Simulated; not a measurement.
**C: tests of the settings**

The task, for C: test the smearing width on a coarse mesh, then see how the level of the exchange-correlation grid moves the results.

Method: DFT r2SCAN, scalar-relativistic, plane waves, PAW.

1 further run of the same task is left out (set aside as unsound or not needed). Runs told in other sessions of the task aren't counted.

**1. The starting structure**

Symmetry: Cmme, No. 67, orthorhombic system. The conventional cell has a = 2.456 Å, b = 4.254 Å, c = 7.173 Å, α = 90.00°, β = 90.00°, γ = 90.00°. Around C (site symmetry m) lie 3 C at 1.42 Å.

Structure file:

```
CELL_PARAMETERS angstrom
1.22805 -2.12706 0.00000
1.22805 2.12706 0.00000
0.00000 0.00000 7.17327
ATOMIC_POSITIONS crystal
C 0.08338 0.91662 0.75314
C 0.58338 0.41662 0.24686
C 0.91662 0.08338 0.24686
C 0.41662 0.58338 0.75314
```

Source of the structure: the Materials Project (structure only). It is taken as it stands there.

**2. The base input**

input.yaml reads:

```yaml
crystal:
  lattice:
    - [1.22804797, -2.12706182, 0.0]
    - [1.22804797, 2.12706182, 0.0]
    - [0.0, 0.0, 7.17326776]
  atoms:
    - { symbol: C, position: [0.08337946, 0.91662054, 0.7531376] }
    - { symbol: C, position: [0.58337946, 0.41662054, 0.2468624] }
    - { symbol: C, position: [0.91662054, 0.08337946, 0.2468624] }
    - { symbol: C, position: [0.41662054, 0.58337946, 0.7531376] }
basis:
  ecutwfc: 500
kpoints:
  mp_grid: { grid: [18, 18, 6] }
hamiltonian:
  xc: r2scan
scf:
  occupations: { method: gaussian, width: 0.1 }
output:
  forces: true
  stress: true
  eigenvalues: true
  populations: true
```

Its results, from an earlier run: -251.6672 eV/atom at zero smearing, pressure -0.12 GPa, largest force 0.023 eV/Å, gap on the mesh 0.03 eV, in 8 SCF cycles and 8.4 s.

**3. Smearing width on a coarse mesh: Gaussian 0.01 eV**

input.yaml: that of step 2 with these lines changed.

```diff
@@ -13,3 +13,3 @@
 kpoints:
-  mp_grid: { grid: [18, 18, 6] }
+  mp_grid: { grid: [9, 9, 3] }
 hamiltonian:
@@ -17,3 +17,3 @@
 scf:
-  occupations: { method: gaussian, width: 0.1 }
+  occupations: { method: gaussian, width: 0.01 }
 output:
@@ -22,2 +22 @@
   eigenvalues: true
-  populations: true
```

The run is started by

```console
$ dft run input.yaml --threads 1 --pin off --max-ram 2560MiB --backend cpu --events-out ev --progress --plain --runs-dir out
```

The log of the run (excerpt; [...] marks lines left out):

```text
Warning: RAYON_NUM_THREADS=1 ignored (pool sized by the plan → 1); use --threads N
[...]
Pseudopotentials: kind: paw
Pseudopotential: C, paw, valence charge 4, recommended cutoff 500 eV (meta_gga), C.paw
Functional definition: r2SCAN
[...]
Crystal: 4 atoms, lattice volume = 37.475 Å³
Basis set: ecut = 500 eV, 957 PW (Γ), exchange–correlation on 72×72×216 points (64 copies of the dense FFT grid, shifted against one another)
Bands: 12, of which v1, the nominal top of the filled ones, is band 8 counted from 1 (7 counted from 0)
Symmetry: 8 space group operations
Space group: Cmme (ITA 67), of the structure as read, at distance tolerance 3.3e-5 Å
k-points: 50 of 243
[...]
SCF iter   1: F=—  HF=-1006.574432 eV  |F-HF|=—  |Δ(HF+E_count)|=         —  Δρ=7.50e-3  dr2=5.80e-3  dr2_τ=8.25e-1  ethr=1.77e-3  ⟨swp⟩=6.2  Hψ=3598  notcnv=0
[...]
SCF iter   7: F=-1006.650419 eV  HF=-1006.650419 eV  |F-HF|=2.50e-10  |Δ(HF+E_count)|=   1.97e-8  Δρ=4.90e-6  dr2=4.11e-9  dr2_τ=3.61e-10  ethr=6.25e-10  ⟨swp⟩=5.8  Hψ=2898  notcnv=0
[...]
SCF converged after 7 iterations
Free energy (F): -1006.650419 eV
[...]
E sigma→0 (E₀):  -1006.650419 eV
Fermi energy:    6.297973 eV
[...]
--- Forces (eV/Å), atoms counted from 1 ---
  atom   1  C      0.00000000     0.02738906    -0.00475565
  atom   2  C      0.00000000     0.02738906     0.00475565
  atom   3  C     -0.00000000    -0.02738906     0.00475565
  atom   4  C     -0.00000000    -0.02738906    -0.00475565
[...]
--- Stress (GPa, compression-positive) ---
        0.265149      -0.000000       0.000000
       -0.000000      -0.081365      -0.000000
        0.000000      -0.000000      -0.493403
  P = ⅓ Tr σ = -0.1032 GPa (-1.032 kbar)
--- Band table (eV; the first three rows and the last of 50) ---
  k-point 0: bands = ["-14.6336", "-14.4598", "-2.4990", "-1.0752", "3.0517", "3.0580", "3.0590", "3.0777", "10.1692", "15.0258", "15.0616", "15.0816"]
[...]
```

It took 1.3 s on 1 thread of AMD EPYC 9R45 (Zen 5), shared host; peak memory 0.43 GiB.

This run gives -251.6626 eV/atom at zero smearing, pressure -0.10 GPa, largest force 0.028 eV/Å and a gap of 0.16 eV on the mesh.

**4. Smearing width on a coarse mesh: Gaussian 0.05 eV**

input.yaml: that of step 3 with these lines changed.

```diff
@@ -17,3 +17,3 @@
 scf:
-  occupations: { method: gaussian, width: 0.01 }
+  occupations: { method: gaussian, width: 0.05 }
 output:
```

The run is started by

```console
$ dft run input.yaml --threads 1 --pin off --max-ram 2560MiB --backend cpu --events-out ev --progress --plain --runs-dir out
```

The log of the run (excerpt; [...] marks lines left out):

```text
Warning: RAYON_NUM_THREADS=1 ignored (pool sized by the plan → 1); use --threads N
[...]
Pseudopotentials: kind: paw
Pseudopotential: C, paw, valence charge 4, recommended cutoff 500 eV (meta_gga), C.paw
Functional definition: r2SCAN
[...]
Crystal: 4 atoms, lattice volume = 37.475 Å³
Basis set: ecut = 500 eV, 957 PW (Γ), exchange–correlation on 72×72×216 points (64 copies of the dense FFT grid, shifted against one another)
Bands: 12, of which v1, the nominal top of the filled ones, is band 8 counted from 1 (7 counted from 0)
Symmetry: 8 space group operations
Space group: Cmme (ITA 67), of the structure as read, at distance tolerance 3.3e-5 Å
k-points: 50 of 243
[...]
SCF iter   1: F=—  HF=-1006.574420 eV  |F-HF|=—  |Δ(HF+E_count)|=         —  Δρ=7.49e-3  dr2=5.80e-3  dr2_τ=8.25e-1  ethr=1.77e-3  ⟨swp⟩=6.5  Hψ=3492  notcnv=0
[...]
SCF iter   7: F=-1006.650429 eV  HF=-1006.650429 eV  |F-HF|=2.70e-10  |Δ(HF+E_count)|=   2.24e-8  Δρ=5.38e-6  dr2=4.92e-9  dr2_τ=4.34e-10  ethr=6.25e-10  ⟨swp⟩=5.9  Hψ=2900  notcnv=0
[...]
SCF converged after 7 iterations
Free energy (F): -1006.650429 eV
[...]
E sigma→0 (E₀):  -1006.650393 eV
Entropy (-TS):   -0.000073 eV (-0.018 meV/atom)
Fermi energy:    6.297974 eV
[...]
--- Forces (eV/Å), atoms counted from 1 ---
  atom   1  C      0.00000000     0.02724789    -0.00477217
  atom   2  C      0.00000000     0.02724789     0.00477217
  atom   3  C     -0.00000000    -0.02724789     0.00477217
  atom   4  C     -0.00000000    -0.02724789    -0.00477217
[...]
--- Stress (GPa, compression-positive) ---
        0.263378      -0.000000       0.000000
       -0.000000      -0.080189      -0.000000
        0.000000      -0.000000      -0.491691
  P = ⅓ Tr σ = -0.1028 GPa (-1.028 kbar)
--- Band table (eV; the first three rows and the last of 50) ---
  k-point 0: bands = ["-14.6336", "-14.4598", "-2.4990", "-1.0752", "3.0518", "3.0580", "3.0590", "3.0777", "10.1692", "15.0258", "15.0616", "15.0816"]
[...]
```

Wall time 1.3 s (1 thread of AMD EPYC 9R45 (Zen 5), shared host); peak memory 0.43 GiB.

Read-out: -251.6626 eV/atom at zero smearing, pressure -0.10 GPa, largest force 0.028 eV/Å and a gap of 0.16 eV on the mesh.

**5. Smearing width on a coarse mesh: Gaussian 0.1 eV**

input.yaml: that of step 4 with these lines changed.

```diff
@@ -17,3 +17,3 @@
 scf:
-  occupations: { method: gaussian, width: 0.05 }
+  occupations: { method: gaussian, width: 0.1 }
 output:
```

The run is started by

```console
$ dft run input.yaml --threads 1 --pin off --max-ram 2560MiB --backend cpu --events-out ev --progress --plain --runs-dir out
```

The log of the run (excerpt; [...] marks lines left out):

```text
Warning: RAYON_NUM_THREADS=1 ignored (pool sized by the plan → 1); use --threads N
[...]
Pseudopotentials: kind: paw
Pseudopotential: C, paw, valence charge 4, recommended cutoff 500 eV (meta_gga), C.paw
Functional definition: r2SCAN
[...]
Crystal: 4 atoms, lattice volume = 37.475 Å³
Basis set: ecut = 500 eV, 957 PW (Γ), exchange–correlation on 72×72×216 points (64 copies of the dense FFT grid, shifted against one another)
Bands: 12, of which v1, the nominal top of the filled ones, is band 8 counted from 1 (7 counted from 0)
Symmetry: 8 space group operations
Space group: Cmme (ITA 67), of the structure as read, at distance tolerance 3.3e-5 Å
k-points: 50 of 243
[...]
SCF iter   1: F=—  HF=-1006.574707 eV  |F-HF|=—  |Δ(HF+E_count)|=         —  Δρ=7.48e-3  dr2=5.78e-3  dr2_τ=8.25e-1  ethr=1.77e-3  ⟨swp⟩=5.8  Hψ=3409  notcnv=0
[...]
SCF iter   6: F=-1006.650733 eV  HF=-1006.650733 eV  |F-HF|=1.78e-9  |Δ(HF+E_count)|=   5.41e-8  Δρ=4.37e-6  dr2=3.98e-9  dr2_τ=3.75e-10  ethr=2.09e-10  ⟨swp⟩=3.0  Hψ=2407  notcnv=0
[...]
SCF converged after 6 iterations
Free energy (F): -1006.650733 eV
[...]
E sigma→0 (E₀):  -1006.650198 eV
Entropy (-TS):   -0.001070 eV (-0.268 meV/atom)
Fermi energy:    6.297634 eV
[...]
--- Forces (eV/Å), atoms counted from 1 ---
  atom   1  C      0.00000000     0.02555185    -0.00495295
  atom   2  C      0.00000000     0.02555185     0.00495295
  atom   3  C     -0.00000000    -0.02555185     0.00495295
  atom   4  C     -0.00000000    -0.02555185    -0.00495295
[...]
--- Stress (GPa, compression-positive) ---
        0.248483      -0.000000       0.000000
       -0.000000      -0.065664      -0.000000
        0.000000      -0.000000      -0.473530
  P = ⅓ Tr σ = -0.0969 GPa (-0.969 kbar)
--- Band table (eV; the first three rows and the last of 50) ---
  k-point 0: bands = ["-14.6334", "-14.4596", "-2.4989", "-1.0750", "3.0521", "3.0583", "3.0592", "3.0780", "10.1692", "15.0261", "15.0619", "15.0818"]
[...]
```

Run time: 1.3 s. Hardware: 1 thread of AMD EPYC 9R45 (Zen 5), shared host; peak memory 0.43 GiB.

Result: -251.6625 eV/atom at zero smearing, pressure -0.10 GPa, largest force 0.026 eV/Å and a gap of 0.16 eV on the mesh.

**6. Smearing width on a coarse mesh set to Gaussian 0.2 eV**

input.yaml: that of step 5 with these lines changed.

```diff
@@ -17,3 +17,3 @@
 scf:
-  occupations: { method: gaussian, width: 0.1 }
+  occupations: { method: gaussian, width: 0.2 }
 output:
```

The run is started by

```console
$ dft run input.yaml --threads 1 --pin off --max-ram 2560MiB --backend cpu --events-out ev --progress --plain --runs-dir out
```

The log of the run (excerpt; [...] marks lines left out):

```text
Warning: RAYON_NUM_THREADS=1 ignored (pool sized by the plan → 1); use --threads N
[...]
Pseudopotentials: kind: paw
Pseudopotential: C, paw, valence charge 4, recommended cutoff 500 eV (meta_gga), C.paw
Functional definition: r2SCAN
[...]
Crystal: 4 atoms, lattice volume = 37.475 Å³
Basis set: ecut = 500 eV, 957 PW (Γ), exchange–correlation on 72×72×216 points (64 copies of the dense FFT grid, shifted against one another)
Bands: 12, of which v1, the nominal top of the filled ones, is band 8 counted from 1 (7 counted from 0)
Symmetry: 8 space group operations
Space group: Cmme (ITA 67), of the structure as read, at distance tolerance 3.3e-5 Å
k-points: 50 of 243
[...]
SCF iter   1: F=—  HF=-1006.576550 eV  |F-HF|=—  |Δ(HF+E_count)|=         —  Δρ=7.48e-3  dr2=5.77e-3  dr2_τ=8.25e-1  ethr=1.77e-3  ⟨swp⟩=5.2  Hψ=3329  notcnv=0
[...]
SCF iter   6: F=-1006.652577 eV  HF=-1006.652577 eV  |F-HF|=1.58e-9  |Δ(HF+E_count)|=   4.62e-8  Δρ=3.89e-6  dr2=3.33e-9  dr2_τ=3.01e-10  ethr=1.66e-10  ⟨swp⟩=2.9  Hψ=2402  notcnv=0
[...]
SCF converged after 6 iterations
Free energy (F): -1006.652577 eV
[...]
E sigma→0 (E₀):  -1006.650039 eV
Entropy (-TS):   -0.005078 eV (-1.269 meV/atom)
Fermi energy:    6.299668 eV
[...]
--- Forces (eV/Å), atoms counted from 1 ---
  atom   1  C      0.00000000     0.01788049    -0.00540963
  atom   2  C      0.00000000     0.01788049     0.00540963
  atom   3  C     -0.00000000    -0.01788049     0.00540963
  atom   4  C     -0.00000000    -0.01788049    -0.00540963
[...]
--- Stress (GPa, compression-positive) ---
        0.245992      -0.000000       0.000000
       -0.000000      -0.077179      -0.000000
        0.000000      -0.000000      -0.416071
  P = ⅓ Tr σ = -0.0824 GPa (-0.824 kbar)
--- Band table (eV; the first three rows and the last of 50) ---
  k-point 0: bands = ["-14.6329", "-14.4591", "-2.4986", "-1.0748", "3.0528", "3.0590", "3.0596", "3.0784", "10.1693", "15.0267", "15.0623", "15.0822"]
[...]
```

It took 1.2 s on 1 thread of AMD EPYC 9R45 (Zen 5), shared host; peak memory 0.43 GiB.

This run gives -251.6625 eV/atom at zero smearing, pressure -0.08 GPa, largest force 0.019 eV/Å and a gap of 0.16 eV on the mesh.

**7. Smearing width on a coarse mesh: Gaussian 0.4 eV**

input.yaml: that of step 6 with these lines changed.

```diff
@@ -17,3 +17,3 @@
 scf:
-  occupations: { method: gaussian, width: 0.2 }
+  occupations: { method: gaussian, width: 0.4 }
 output:
```

The run is started by

```console
$ dft run input.yaml --threads 1 --pin off --max-ram 2560MiB --backend cpu --events-out ev --progress --plain --runs-dir out
```

The log of the run (excerpt; [...] marks lines left out):

```text
Warning: RAYON_NUM_THREADS=1 ignored (pool sized by the plan → 1); use --threads N
[...]
Pseudopotentials: kind: paw
Pseudopotential: C, paw, valence charge 4, recommended cutoff 500 eV (meta_gga), C.paw
Functional definition: r2SCAN
[...]
Crystal: 4 atoms, lattice volume = 37.475 Å³
Basis set: ecut = 500 eV, 957 PW (Γ), exchange–correlation on 72×72×216 points (64 copies of the dense FFT grid, shifted against one another)
Bands: 12, of which v1, the nominal top of the filled ones, is band 8 counted from 1 (7 counted from 0)
Symmetry: 8 space group operations
Space group: Cmme (ITA 67), of the structure as read, at distance tolerance 3.3e-5 Å
k-points: 50 of 243
[...]
SCF iter   1: F=—  HF=-1006.583463 eV  |F-HF|=—  |Δ(HF+E_count)|=         —  Δρ=7.47e-3  dr2=5.74e-3  dr2_τ=8.26e-1  ethr=1.77e-3  ⟨swp⟩=5.2  Hψ=3296  notcnv=0
[...]
SCF iter   6: F=-1006.659461 eV  HF=-1006.659461 eV  |F-HF|=1.10e-9  |Δ(HF+E_count)|=   4.88e-8  Δρ=3.95e-6  dr2=3.25e-9  dr2_τ=3.73e-10  ethr=1.45e-10  ⟨swp⟩=3.2  Hψ=2598  notcnv=0
[...]
SCF converged after 6 iterations
Free energy (F): -1006.659461 eV
[...]
E sigma→0 (E₀):  -1006.651245 eV
Entropy (-TS):   -0.016431 eV (-4.108 meV/atom)
Fermi energy:    6.304493 eV
[...]
--- Forces (eV/Å), atoms counted from 1 ---
  atom   1  C      0.00000000     0.01337799    -0.00630619
  atom   2  C      0.00000000     0.01337799     0.00630619
  atom   3  C     -0.00000000    -0.01337799     0.00630619
  atom   4  C     -0.00000000    -0.01337799    -0.00630619
[...]
--- Stress (GPa, compression-positive) ---
        0.220255      -0.000000       0.000000
       -0.000000      -0.079646      -0.000000
        0.000000      -0.000000      -0.297043
  P = ⅓ Tr σ = -0.0521 GPa (-0.521 kbar)
--- Band table (eV; the first three rows and the last of 50) ---
  k-point 0: bands = ["-14.6320", "-14.4582", "-2.4981", "-1.0742", "3.0541", "3.0603", "3.0606", "3.0794", "10.1696", "15.0278", "15.0632", "15.0832"]
[...]
```

It took 1.3 s on 1 thread of AMD EPYC 9R45 (Zen 5), shared host; peak memory 0.43 GiB.

Result: -251.6628 eV/atom at zero smearing, pressure -0.05 GPa, largest force 0.015 eV/Å and a gap of 0.16 eV on the mesh.

**8. The sweep of the smearing width on a coarse mesh side by side**

Energies are per atom, extrapolated to zero smearing, and count from the base run (18×18×6 mesh through Γ, Gaussian smearing of 0.1 eV). Pressure is positive in compression.

```csv
"rule, width (eV)",ΔE (meV/atom),"ΔF, free energy (meV/atom)",pressure (GPa),largest change of a force component (eV/Å),gap on the mesh (eV),SCF cycles,CPU time
Gaussian 0.01,4.56,4.61,-0.10,0.005,0.160,7,1.3 s
Gaussian 0.05,4.56,4.60,-0.10,0.005,0.160,7,1.3 s
Gaussian 0.1,4.61,4.53,-0.10,0.003,0.160,6,1.3 s
Gaussian 0.2,4.65,4.07,-0.08,0.004,0.160,6,1.2 s
Gaussian 0.4,4.35,2.35,-0.05,0.009,0.160,6,1.3 s
```

Times: CPU seconds on a shared machine, a rough guide.

**9. Level of the exchange-correlation grid set to 1**

input.yaml: that of step 7 with these lines changed.

```diff
@@ -12,4 +12,5 @@
   ecutwfc: 500
+  xc_grid: 1
 kpoints:
-  mp_grid: { grid: [9, 9, 3] }
+  mp_grid: { grid: [18, 18, 6] }
 hamiltonian:
@@ -17,3 +18,3 @@
 scf:
-  occupations: { method: gaussian, width: 0.4 }
+  occupations: { method: gaussian, width: 0.1 }
 output:
```

The run is started by

```console
$ dft run input.yaml --threads 1 --pin off --max-ram 2560MiB --backend cpu --events-out ev --progress --plain --runs-dir out
```

The log of the run (excerpt; [...] marks lines left out):

```text
Warning: RAYON_NUM_THREADS=1 ignored (pool sized by the plan → 1); use --threads N
[...]
Pseudopotentials: kind: paw
Pseudopotential: C, paw, valence charge 4, recommended cutoff 500 eV (meta_gga), C.paw
Functional definition: r2SCAN
[...]
Crystal: 4 atoms, lattice volume = 37.475 Å³
Basis set: ecut = 500 eV, 957 PW (Γ)
Bands: 12, of which v1, the nominal top of the filled ones, is band 8 counted from 1 (7 counted from 0)
Symmetry: 8 space group operations
Space group: Cmme (ITA 67), of the structure as read, at distance tolerance 3.3e-5 Å
k-points: 364 of 1944
[...]
SCF iter   1: F=—  HF=-1006.593734 eV  |F-HF|=—  |Δ(HF+E_count)|=         —  Δρ=7.47e-3  dr2=5.75e-3  dr2_τ=8.25e-1  ethr=1.77e-3  ⟨swp⟩=5.8  Hψ=24840  notcnv=0
[...]
SCF iter   7: F=-1006.669718 eV  HF=-1006.669718 eV  |F-HF|=6.09e-8  |Δ(HF+E_count)|=   1.06e-7  Δρ=2.34e-5  dr2=8.43e-8  dr2_τ=7.59e-9  ethr=6.25e-10  ⟨swp⟩=3.2  Hψ=17607  notcnv=0
[...]
SCF converged after 7 iterations
Free energy (F): -1006.669718 eV
[...]
E sigma→0 (E₀):  -1006.669526 eV
Entropy (-TS):   -0.000385 eV (-0.096 meV/atom)
Fermi energy:    6.302190 eV
[...]
--- Forces (eV/Å), atoms counted from 1 ---
  atom   1  C      0.00000000     0.04956644    -0.01326005
  atom   2  C      0.00000000     0.04956644     0.01326005
  atom   3  C     -0.00000000    -0.04956644     0.01326005
  atom   4  C     -0.00000000    -0.04956644    -0.01326005
[...]
--- Stress (GPa, compression-positive) ---
       -0.029393      -0.000000      -0.000000
       -0.000000      -0.208385      -0.000000
       -0.000000      -0.000000      -0.178419
  P = ⅓ Tr σ = -0.1387 GPa (-1.387 kbar)
--- Band table (eV; the first three rows and the last of 364) ---
  k-point 0: bands = ["-14.6308", "-14.4569", "-2.4979", "-1.0736", "3.0535", "3.0597", "3.0640", "3.0828", "10.1683", "15.0299", "15.0627", "15.0828"]
[...]
```

It took 6.5 s on 1 thread of AMD EPYC 9R45 (Zen 5), shared host; peak memory 0.51 GiB.

Read-out: -251.6674 eV/atom at zero smearing, pressure -0.14 GPa, largest force 0.051 eV/Å and a gap of 0.03 eV on the mesh.

**10. Level of the exchange-correlation grid: 2**

input.yaml: that of step 9 with these lines changed.

```diff
@@ -12,3 +12,3 @@
   ecutwfc: 500
-  xc_grid: 1
+  xc_grid: 2
 kpoints:
```

The run is started by

```console
$ dft run input.yaml --threads 1 --pin off --max-ram 2560MiB --backend cpu --events-out ev --progress --plain --runs-dir out
```

The log of the run (excerpt; [...] marks lines left out):

```text
Warning: RAYON_NUM_THREADS=1 ignored (pool sized by the plan → 1); use --threads N
[...]
Pseudopotentials: kind: paw
Pseudopotential: C, paw, valence charge 4, recommended cutoff 500 eV (meta_gga), C.paw
Functional definition: r2SCAN
[...]
Crystal: 4 atoms, lattice volume = 37.475 Å³
Basis set: ecut = 500 eV, 957 PW (Γ), exchange–correlation on 36×36×108 points (8 copies of the dense FFT grid, shifted against one another)
Bands: 12, of which v1, the nominal top of the filled ones, is band 8 counted from 1 (7 counted from 0)
Symmetry: 8 space group operations
Space group: Cmme (ITA 67), of the structure as read, at distance tolerance 3.3e-5 Å
k-points: 364 of 1944
[...]
SCF iter   1: F=—  HF=-1006.592702 eV  |F-HF|=—  |Δ(HF+E_count)|=         —  Δρ=7.46e-3  dr2=5.73e-3  dr2_τ=8.25e-1  ethr=1.77e-3  ⟨swp⟩=5.8  Hψ=24844  notcnv=0
[...]
SCF iter   8: F=-1006.668824 eV  HF=-1006.668824 eV  |F-HF|=4.42e-10  |Δ(HF+E_count)|=   1.78e-9  Δρ=5.37e-6  dr2=4.47e-9  dr2_τ=2.52e-10  ethr=6.25e-10  ⟨swp⟩=4.2  Hψ=14613  notcnv=0
[...]
SCF converged after 8 iterations
Free energy (F): -1006.668824 eV
[...]
E sigma→0 (E₀):  -1006.668631 eV
Entropy (-TS):   -0.000385 eV (-0.096 meV/atom)
Fermi energy:    6.302212 eV
[...]
--- Forces (eV/Å), atoms counted from 1 ---
  atom   1  C      0.00000000     0.02228889    -0.00664904
  atom   2  C      0.00000000     0.02228889     0.00664904
  atom   3  C     -0.00000000    -0.02228889     0.00664904
  atom   4  C     -0.00000000    -0.02228889    -0.00664904
[...]
--- Stress (GPa, compression-positive) ---
       -0.004511      -0.000000      -0.000000
       -0.000000      -0.203354      -0.000000
       -0.000000      -0.000000      -0.157804
  P = ⅓ Tr σ = -0.1219 GPa (-1.219 kbar)
--- Band table (eV; the first three rows and the last of 364) ---
  k-point 0: bands = ["-14.6314", "-14.4576", "-2.4976", "-1.0737", "3.0548", "3.0610", "3.0617", "3.0805", "10.1707", "15.0286", "15.0642", "15.0842"]
[...]
```

It took 5.9 s on 1 thread of AMD EPYC 9R45 (Zen 5), shared host; peak memory 0.49 GiB.

Result: -251.6672 eV/atom at zero smearing, pressure -0.12 GPa, largest force 0.023 eV/Å and a gap of 0.03 eV on the mesh.

(Part 1 of 2 ends here.)
